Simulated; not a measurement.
# Mg3TiO4 (Pm-3m): single point in Python

What energy and properties does Mg3TiO4 (Pm-3m) have at the given structure? Aim: a single point, for Mg3TiO4 (Pm-3m), run from a script.

Computed with an electronic-structure code through its Python package. Level of theory: DFT PBE, plane waves, PAW.

## 1. Starting point

It takes space group Pm-3m (No. 221, cubic). The conventional cell has a = 4.314 Å, b = 4.314 Å, c = 4.314 Å, α = 90.00°, β = 90.00°, γ = 90.00°. Around Mg (site symmetry 4/mmm) lie 6 O at 2.16 Å. Around Ti (site symmetry m-3m) lie 6 O at 2.16 Å. O (site symmetry 4/mmm) has 4 Mg at 2.16 Å and 2 Ti at 2.16 Å as nearest neighbours. O (site symmetry m-3m) has 6 Mg at 2.16 Å as nearest neighbours.

The script holds or builds the structure itself.

## 2. The script

The input, run_scf.py:

```python
"""Self-consistent field of Mg3TiO4 at the given structure."""

import dft as az
import numpy as np
from pymatgen.core import Structure

system = (
    az.Lattice.cubic(4.31366)
    .space_group(221)
    .atom("Mg", (0.0, 0.5, 0.5))
    .atom("Ti", (0.0, 0.0, 0.0))
    .atom("O", (0.5, 0.0, 0.0))
    .atom("O", (0.5, 0.5, 0.5))
)

# functional, basis and sampling
base = system.calculation()
base = base.functional("PBE").kpoints(mesh=(6, 6, 6))
base = base.occupations("Marzari-Vanderbilt", width=0.15).stress()
res = base.run()
r = res.report

energy = r["free_energy_ev"]
print("Mg3TiO4: {:.6f} eV = {:.6f} Ry = {:.6f} Ha".format(energy, energy / 13.605693, energy / 27.211386))
print("Fermi level {:.4f} eV, {} k-points, {} symmetry operations".format(r["fermi_energy_ev"], r["n_kpoints"], r["n_symmetry_ops"]))

print(base.to_yaml())

final = Structure(res.lattice.cell_ang, [s.symbol for s in res.lattice.sites], [s.position_frac for s in res.lattice.sites])
distances = np.array([n.nn_distance for shell in final.get_all_neighbors(5.0) for n in shell])
values, counts = np.unique(distances.round(2), return_counts=True)
print("distance (A)  neighbours per atom")
for value, count in list(zip(values, counts))[:14]:
    print(f"{value:10.2f} {count / len(final):10.2f}")

# the stress is positive in compression
sigma = r["stress_gpa"]
voigt = [sigma[0][0], sigma[1][1], sigma[2][2], sigma[1][2], sigma[0][2], sigma[0][1]]
print("stress xx yy zz yz xz xy (GPa, compression positive):", " ".join(f"{s:.3f}" for s in voigt))
print("P =", round(10 * float(np.mean(voigt[:3])), 2), "kbar")
```

## 3. Running it

The run is started by

```sh
$ python run_scf.py
```

Log:

```text
DeckWarning: basis.ecutwfc = 420 eV, auto-derived from the records' recommended cutoffs: set by Mg (normal level)
Mg3TiO4: -10550.361321 eV = -775.437262 Ry = -387.718631 Ha
Fermi level 13.6308 eV, 20 k-points, 48 symmetry operations
crystal:
  lattice:
    bravais: cubic
    a: 4.31366
  space_group: 221
  atoms:
    - { symbol: Mg, position: [0.0, 0.5, 0.5] }
    - { symbol: Ti, position: [0.0, 0.0, 0.0] }
    - { symbol: O, position: [0.5, 0.0, 0.0] }
    - { symbol: O, position: [0.5, 0.5, 0.5] }
kpoints:
  mp_grid:
    grid: [6, 6, 6]
hamiltonian:
  xc: pbe
scf:
  occupations:
    method: cold
    width: 0.15
output:
  stress: true

distance (A)  neighbours per atom
      2.16       6.00
      3.05      12.00
      3.74       8.00
      4.31       6.00
      4.82      24.00
stress xx yy zz yz xz xy (GPa, compression positive): -2.699 -2.699 -2.699 -0.000 -0.000 -0.000
P = -26.99 kbar
```

(Warnings from the package without file and line.)

Wall time 3.5 s (1 thread of Arm Neoverse V2, shared host); peak memory 0.44 GiB.

## 4. What the engine kept of the run

From the engine's report, whether the script printed it or not:

```csv
item,value
SCF cycles in all,8
k-points solved,20
plane waves,1551
bands,41
valence electrons,66
free energy (eV),-10550.36132
Fermi level (eV),13.631
"lowest empty less highest filled level on the mesh, by band count (eV)",-2.031
pressure (GPa; positive when compressed),-2.70
```

## 5. The same input on the command line

Run from a file, the same calculation prints its log.

The input, input.yaml:

```yaml
crystal:
  lattice: { bravais: cubic, a: 4.31366 }
  space_group: 221
  atoms:
    - { symbol: Mg, position: [0.0, 0.5, 0.5] }
    - { symbol: Ti, position: [0.0, 0.0, 0.0] }
    - { symbol: O, position: [0.5, 0.0, 0.0] }
    - { symbol: O, position: [0.5, 0.5, 0.5] }
kpoints:
  mp_grid: { grid: [6, 6, 6] }
hamiltonian:
  xc: pbe
scf:
  occupations: { method: cold, width: 0.15 }
output:
  stress: true
```

The run is started by

```sh
$ dft run input.yaml --threads 1 --pin off --max-ram 3072MiB --backend cpu --events-out ev --progress --plain --runs-dir out
```

Log:

```text
Warning: RAYON_NUM_THREADS=1 ignored (pool sized by the plan → 1); use --threads N
crystal.space_group: 221 is read as Pm-3m: the typed cell holds Mg3Ti1O4 (Mg 3c, Ti 1a, O 3d, O 1b). Least distances (Å): Mg–Mg 3.050, Mg–Ti 3.050, Mg–O 2.157, Ti–Ti 4.314, Ti–O 2.157, O–O 3.050
crystal.space_group generates its sites in this order, which a site index counts, at these fractional coordinates of the primitive cell where crystal.reduce_to_primitive is true, and else of the cell that is read (crystal.supercell repeats the list replica by replica, and crystal.defects acts on that): 0: Mg [0.000000, 0.500000, 0.500000]; 1: Mg [0.500000, 0.000000, 0.500000]; 2: Mg [0.500000, 0.500000, 0.000000]; 3: Ti [0.000000, 0.000000, 0.000000]; 4: O [0.500000, 0.000000, 0.000000]; 5: O [0.000000, 0.000000, 0.500000]; 6: O [0.000000, 0.500000, 0.000000]; 7: O [0.500000, 0.500000, 0.500000];
Engine: dft, aarch64-unknown-linux-gnu
Pseudopotentials: kind: paw
Pseudopotential: Mg, paw, valence charge 10, recommended cutoff 420 eV (normal), Mg.paw
Pseudopotential: Ti, paw, valence charge 12, recommended cutoff 420 eV (normal), Ti.paw
Pseudopotential: O, paw, valence charge 6, recommended cutoff 420 eV (normal), O.paw
Functional definition: PBE
  parameter kappa = 0.804
  parameter beta = 0.06672455060314922
  exchange = pbe_x(kappa = kappa, mu = beta*pi^2/3)
  correlation = pbe_c(beta = beta)
Crystal: 8 atoms, lattice volume = 80.267 Å³
Basis set: ecut = 420 eV, 1551 PW (Γ)
Bands: 41, of which v1, the nominal top of the filled ones, is band 33 counted from 1 (32 counted from 0)
Symmetry: 48 space group operations
Space group: Pm-3m (ITA 221), of the structure as read, at distance tolerance 4.3e-5 Å
k-points: 20 of 216
Non-local potential: Mg, projectors of the file, l = 0: 3, l = 1: 2, l = 2: 1
Non-local potential: Ti, projectors of the file, l = 0: 3, l = 1: 2, l = 2: 3, l = 3: 1
Non-local potential: O, projectors of the file, l = 0: 2, l = 1: 2, l = 2: 1
PAW form: soft (Blöchl's): semilocal exchange-correlation on the pseudo side does not see the compensation charge
PAW one-centre angular grid: Mg, 110 points (default); XC on 64 Gauss nodes
PAW one-centre angular grid: Ti, 590 points (default); XC on 64 Gauss nodes
PAW one-centre angular grid: O, 110 points (default); XC on 64 Gauss nodes
Initial density: superposition of atomic densities (neutral atoms: chi_scale 0, normalization atom), corrected by the library's trained network
Initial wavefunctions: pseudopotential atomic-orbital guess
Functional: x = pbe(κ = 0.804, μ = 0.2195149727645171), c = pbe(β = 0.06672455060314922)
SCF iter   1: F=—  HF=-10550.405145 eV  |F-HF|=—  |Δ(HF+E_count)|=         —  Δρ=1.20e-2  dr2=2.04e-1  ethr=1.77e-3  ⟨swp⟩=5.4  Hψ=3243  notcnv=0
preconditioner: auto → Kerker (q_TF=auto, 2.641 Å⁻¹)  [metal: Δε(μ)=0.029 eV  Ē_g=12.468 eV  σ=0.150 eV  W_gap=0.13  n_scr=26 (ndim 8)  ℏωp=24.2 eV  f_vac=0.000  D(μ)=5.29/eV (n_scr^D=56)]
SCF iter   2: F=—  HF=-10550.379652 eV  |F-HF|=—  |Δ(HF+E_count)|=   2.55e-2  S|Δr|=    0.00e0  Δρ=5.79e-3  dr2=6.58e-2  ethr=3.09e-4  ⟨swp⟩=2.0  Hψ=1060  notcnv=0  defer=8
SCF iter   3: F=—  HF=-10550.365822 eV  |F-HF|=—  |Δ(HF+E_count)|=   1.38e-2  S|Δr|=    0.00e0  Δρ=2.11e-3  dr2=1.29e-2  ethr=9.97e-5  ⟨swp⟩=1.8  Hψ=839  notcnv=0  defer=8
SCF iter   4: F=—  HF=-10550.361602 eV  |F-HF|=—  |Δ(HF+E_count)|=   4.22e-3  S|Δr|=    0.00e0  Δρ=7.85e-4  dr2=8.15e-4  ethr=1.95e-5  ⟨swp⟩=1.9  Hψ=973  notcnv=0  defer=16
SCF iter   5: F=—  HF=-10550.361344 eV  |F-HF|=—  |Δ(HF+E_count)|=   2.58e-4  S|Δr|=    0.00e0  Δρ=4.06e-4  dr2=1.58e-4  ethr=1.23e-6  ⟨swp⟩=2.0  Hψ=1202  notcnv=0  defer=21
SCF iter   6: F=—  HF=-10550.361319 eV  |F-HF|=—  |Δ(HF+E_count)|=   2.48e-5  S|Δr|=    0.00e0  Δρ=7.87e-5  dr2=4.56e-6  ethr=2.40e-7  ⟨swp⟩=2.0  Hψ=1180  notcnv=0  defer=21
SCF iter   7: F=—  HF=-10550.361321 eV  |F-HF|=—  |Δ(HF+E_count)|=   1.46e-6  S|Δr|=    0.00e0  Δρ=1.86e-5  dr2=2.66e-7  ethr=6.91e-9  ⟨swp⟩=2.0  Hψ=1129  notcnv=0  defer=32
SCF iter   8: F=-10550.361321 eV  HF=-10550.361321 eV  |F-HF|=1.05e-8  |Δ(HF+E_count)|=   5.94e-9  S|Δr|=    0.00e0  Δρ=6.40e-6  dr2=2.42e-8  ethr=1.52e-10  ⟨swp⟩=4.5  Hψ=2654  notcnv=0
SCF 1 converged in 8 iterations: F = -10550.361321 eV  dr2 = 2.42e-8
SCF converged after 8 iterations
Stability not checked: this state was not tested for a lower state beside it, because cold or Methfessel-Paxton smearing, or corrected tetrahedra, fill the levels in a way that the test cannot read (fill_not_monotonic; see scf.lower_state_search)
Free energy (F): -10550.361321 eV
Harris-Foulkes:  -10550.361321 eV  (|F-HF|=1.05e-8)
Internal energy: -10550.334679 eV  (E = F + TS)
E sigma→0 (E₀):  -10550.352440 eV
Entropy (-TS):   -0.026642 eV (-3.330 meV/atom)
Fermi energy:    13.630849 eV
--- Per-component energies (eV) ---
  E_band       = -1031.742509
  E_kinetic    = 1213.336589
  E_local      = -5889.490975  (includes V_loc(G=0)·N_el)
  E_nonlocal   = 486.625666
  E_hartree    = 2087.565241
  E_xc         = -486.058377
  E_vxc        = -619.581064  (∫ρ·V_xc dr)
  E_paw        = -2557.633689  (= ΣΔE_a)
  E_vpaw       = -397.768959  (= ΣTr[D̂ρ^β])
  E_aug_tail   = 0.009905  (compensation charges beyond the density's cutoff)
  E_ewald      = -5404.689038
  E_smearing   = -0.026642  (= −TS)
  E_closure    = -0.000000  (closes the sum)
  Σ components = -10550.361321   (vs F -10550.361321, Δ=0.00e0)
--- Stress (GPa, compression-positive) ---
       -2.698656      -0.000000      -0.000000
       -0.000000      -2.698656      -0.000000
       -0.000000      -0.000000      -2.698656
  P = ⅓ Tr σ = -2.6987 GPa (-26.987 kbar)
```

It took 3 s on 1 thread of Arm Neoverse V2, shared host; peak memory 0.34 GiB.

Script and command line differ by 0.000 meV in the energy.

## 6. Results

```
       quantity                                value
    free energy  -10550.3613 eV (-1318.7952 eV/atom)
gap on the mesh                                 none
       pressure                            -2.70 GPa
```

The mesh shows no gap. The pressure of -2.7 GPa means that the cell would shrink if relaxed at this level. Caveats:
- No spin polarisation was allowed.
- For a metal this k-point mesh is coarse: on a finer one energies can move by several to tens of meV an atom and pressures by half a GPa or more, differences at one mesh by less.
- An absolute Fermi energy rests on an arbitrary zero of the periodic potential and has no direct meaning.
- The structure comes from a database of computed cells and needn't be a stable or known phase.
